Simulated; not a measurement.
# TaRu: a stacking-fault curve and further scans, part 2 of 2

Aim: for TaRu, slide the crystal rigidly across a (1 1 1) plane and open the crystal across a (1 0 0) plane.

DFT r2SCAN, scalar-relativistic, plane waves, PAW.

**10. d = 3.00 Å**

Contents of input.yaml:

```yaml
crystal:
  lattice:
    - [0.0, -3.1548630357, 0.0]
    - [0.0, 0.0, -3.1548630357]
    - [12.4645891072, 0.0, 0.0]
  atoms:
    - { symbol: Ta, position: [0.5, 0.5, 0.0632638596] }
    - { symbol: Ta, position: [0.5, 0.5, 0.3163699194] }
    - { symbol: Ta, position: [0.5, 0.5, 0.5694759792] }
    - { symbol: Ru, position: [1.0, 0.0, 0.1898168895] }
    - { symbol: Ru, position: [1.0, 0.0, 0.4429229493] }
    - { symbol: Ru, position: [1.0, 0.0, 0.6960290091] }
basis:
  ecutwfc: 500
kpoints:
  mp_grid: { grid: [19, 19, 7] }
hamiltonian:
  xc: r2scan
scf:
  occupations: { method: gaussian, width: 0.15 }
output:
  forces: true
  stress: true
  eigenvalues: true
```

Started as:

```
dft run input.yaml --threads 2 --pin off --max-ram 5120MiB --backend cpu --events-out ev --progress --plain --runs-dir out
```

Standard output, shortened:

```text
Warning: RAYON_NUM_THREADS=2 ignored (pool sized by the plan → 2); use --threads N
[...]
Pseudopotentials: kind: paw
Pseudopotential: Ta, paw, valence charge 13, recommended cutoff 500 eV (meta_gga), Ta.paw
Pseudopotential: Ru, paw, valence charge 16, recommended cutoff 500 eV (meta_gga), Ru.paw
Functional definition: r2SCAN
[...]
Crystal: 6 atoms, lattice volume = 124.062 Å³
Basis set: ecut = 500 eV, 3129 PW (Γ), exchange–correlation on 96×96×384 points (64 copies of the dense FFT grid, shifted against one another)
Bands: 53, of which v1, the nominal top of the filled ones, is band 44 counted from 1 (43 counted from 0)
Symmetry: 8 space group operations
Space group: P4mm (ITA 99), of the structure as read, at distance tolerance 5.0e-5 Å
k-points: 220 of 2527 (time reversal used)
[...]
SCF iter   1: F=—  HF=-47503.613292 eV  |F-HF|=—  |Δ(HF+E_count)|=         —  Δρ=3.12e-2  dr2=1.38e1  dr2_τ=2.08e-1  ethr=1.77e-3  ⟨swp⟩=5.0  Hψ=39418  notcnv=0
[...]
SCF iter  11: F=-47503.295869 eV  HF=-47503.295869 eV  |F-HF|=2.18e-8  |Δ(HF+E_count)|=   3.26e-8  Δρ=2.98e-6  dr2=3.32e-8  dr2_τ=1.69e-9  ethr=1.15e-10  ⟨swp⟩=11.8  Hψ=54635  notcnv=0
[...]
SCF converged after 11 iterations
Free energy (F): -47503.295869 eV
[...]
E sigma→0 (E₀):  -47503.257511 eV
Entropy (-TS):   -0.076715 eV (-12.786 meV/atom)
Fermi energy:    15.497203 eV
[...]
--- Forces (eV/Å), atoms counted from 1 ---
  atom   1  Ta    -0.20079958    -0.00000000     0.00000000
  atom   2  Ta    -0.28129528     0.00000000     0.00000000
  atom   3  Ta     3.17739749    -0.00000000     0.00000000
  atom   4  Ru     0.04352327     0.00000000     0.00000000
  atom   5  Ru    -0.13302427     0.00000000     0.00000000
  atom   6  Ru    -2.60594740     0.00000000     0.00000000
[...]
--- Stress (GPa, compression-positive) ---
       -9.188806      -0.000000       0.000000
       -0.000000     -10.754554       0.000000
        0.000000       0.000000     -10.754554
  P = ⅓ Tr σ = -10.2326 GPa (-102.326 kbar)
--- Band table (eV; the first three rows and the last of 220) ---
[...]
```

Wall time 69 s (2 threads of Intel Xeon 6975P-C (Granite Rapids), shared host); peak memory 1.5 GiB.

**11. At d = 0.50 Å**

Contents of input.yaml:

```yaml
crystal:
  lattice:
    - [0.0, -3.1548630357, 0.0]
    - [0.0, 0.0, -3.1548630357]
    - [9.9645891072, 0.0, 0.0]
  atoms:
    - { symbol: Ta, position: [0.5, 0.5, 0.0791360293] }
    - { symbol: Ta, position: [0.5, 0.5, 0.3957434681] }
    - { symbol: Ta, position: [0.5, 0.5, 0.7123509069] }
    - { symbol: Ru, position: [1.0, 0.0, 0.2374397487] }
    - { symbol: Ru, position: [1.0, 0.0, 0.5540471875] }
    - { symbol: Ru, position: [1.0, 0.0, 0.8706546263] }
basis:
  ecutwfc: 500
kpoints:
  mp_grid: { grid: [19, 19, 7] }
hamiltonian:
  xc: r2scan
scf:
  occupations: { method: gaussian, width: 0.15 }
output:
  forces: true
  stress: true
  eigenvalues: true
  write_density: true
  write_potential: true
  elf: true
  volumetric_format: npy
```

Started as:

```
dft run input.yaml --threads 2 --pin off --max-ram 5120MiB --backend cpu --events-out ev --progress --plain --runs-dir out
```

Standard output, shortened:

```text
Warning: RAYON_NUM_THREADS=2 ignored (pool sized by the plan → 2); use --threads N
[...]
[... 4 set-up lines as earlier in the session ...]
[...]
Crystal: 6 atoms, lattice volume = 99.179 Å³
Basis set: ecut = 500 eV, 2513 PW (Γ), exchange–correlation on 96×96×300 points (64 copies of the dense FFT grid, shifted against one another)
Bands: 53, of which v1, the nominal top of the filled ones, is band 44 counted from 1 (43 counted from 0)
[... 1 set-up line as earlier in the session ...]
Space group: P4mm (ITA 99), of the structure as read, at distance tolerance 4.6e-5 Å
k-points: 220 of 2527 (time reversal used)
[...]
SCF iter   1: F=—  HF=-47506.673211 eV  |F-HF|=—  |Δ(HF+E_count)|=         —  Δρ=2.37e-2  dr2=3.99e0  dr2_τ=1.32e-1  ethr=1.77e-3  ⟨swp⟩=4.7  Hψ=37032  notcnv=0
[...]
SCF iter  13: F=-47506.587390 eV  HF=-47506.587390 eV  |F-HF|=5.14e-9  |Δ(HF+E_count)|=   4.93e-9  Δρ=1.34e-6  dr2=6.09e-9  dr2_τ=2.97e-10  ethr=1.15e-10  ⟨swp⟩=6.8  Hψ=67879  notcnv=0
[...]
SCF converged after 13 iterations
Free energy (F): -47506.587390 eV
[...]
E sigma→0 (E₀):  -47506.548064 eV
Entropy (-TS):   -0.078652 eV (-13.109 meV/atom)
Fermi energy:    20.404528 eV
[...]
--- Forces (eV/Å), atoms counted from 1 ---
  atom   1  Ta    -2.09020164    -0.00000000     0.00000000
  atom   2  Ta    -0.23666403     0.00000000     0.00000000
  atom   3  Ta     1.71344588     0.00000000     0.00000000
  atom   4  Ru     0.43023968    -0.00000000     0.00000000
  atom   5  Ru     0.10027849     0.00000000     0.00000000
  atom   6  Ru     0.08291120    -0.00000000     0.00000000
[...]
--- Stress (GPa, compression-positive) ---
       -6.200126      -0.000000       0.000000
       -0.000000     -10.822042       0.000000
        0.000000       0.000000     -10.822042
  P = ⅓ Tr σ = -9.2814 GPa (-92.814 kbar)
--- Band table (eV; the first three rows and the last of 220) ---
[...]
```

Run time: 81 s. Hardware: 2 threads of Intel Xeon 6975P-C (Granite Rapids), shared host; peak memory 1.3 GiB.

Density in a lattice plane of the grid's cell (edges 3.15 and 9.96 Å, at 0.000 of the third edge), which holds Ru.

Ten even steps from ' ' (0.17 e/Å³) to '@' (9.99 e/Å³):
```
....          ..
@@**..      ..**
@@**..      ..**
::..          ..
                
                
                
**==          ==
@@##..      ..##
++--          --
                
                
                
==::          ::
@@##..      ..##
%%++..      ..++
..              
                
                
                
```
Columns run along the first of these edges and rows up along the second, over one cell in 8 and 20 even steps from the bottom left corner. Atoms in the plane (fractional): Ru at (0.00, 0.24), Ru at (0.00, 0.55), Ru at (0.00, 0.87).

ELF in the same plane.

Values, 12 rows by 6 columns:
```
0.61 0.59 0.18 0.39 0.18 0.59
0.56 0.59 0.23 0.47 0.23 0.59
0.20 0.30 0.43 0.42 0.43 0.30
0.18 0.27 0.41 0.40 0.41 0.27
0.47 0.63 0.21 0.43 0.21 0.63
0.63 0.55 0.25 0.45 0.25 0.55
0.29 0.39 0.44 0.39 0.44 0.39
0.25 0.26 0.38 0.46 0.38 0.26
0.26 0.62 0.19 0.41 0.19 0.62
0.50 0.41 0.31 0.47 0.31 0.41
0.33 0.39 0.41 0.36 0.41 0.39
0.21 0.29 0.43 0.48 0.43 0.29
```
Columns run along the first of these edges and rows up along the second, over one cell in 6 and 12 even steps from the bottom left corner. Atoms in the plane (fractional): Ru at (0.00, 0.24), Ru at (0.00, 0.55), Ru at (0.00, 0.87).

Both are smooth fields of the valence electrons: close to the nuclei they are not physical.

Outside the cores ELF peaks at 0.52 between the atoms, 1.7 Å from Ru.

**12. Results of the scan**

All points in order; energies are free energies above the reference cell:

```tsv
d (Å)	energy (J/m²)	traction (GPa)
0.00	0.00	0.0
0.50	0.68	25.4
1.00	2.21	33.1
3.00	5.98	6.7
```

**13. Summary of results**

This closing draws on all 2 parts.

| quantity | value |
| --- | --- |
| points finished (stacking-fault curve) | 2 |
| costliest of them (stacking-fault curve) | 14485.9 meV/cell at f = 0.333 |
| energy at d = 3.00 Å (rigid cleavage) | 5.98 J/m² |
| largest traction sampled (rigid cleavage) | 33.1 GPa at d = 1.00 Å |

**Reading.** Stacking-fault curve: these few points are not enough to trace the curve. Rigid cleavage: at the widest gap sampled, 3.00 Å, the traction is still 6.7 GPa, so 5.98 J/m² is not yet the full work of separation. The traction peaks at 33.1 GPa near 1.00 Å, an estimate of the ideal strength of rigid blocks on this coarse sampling. The runs treat Ta without spin-orbit coupling. Where forces pass 15 eV/Å atoms stand far too close, the PAW spheres overlap strongly and those numbers are rough.
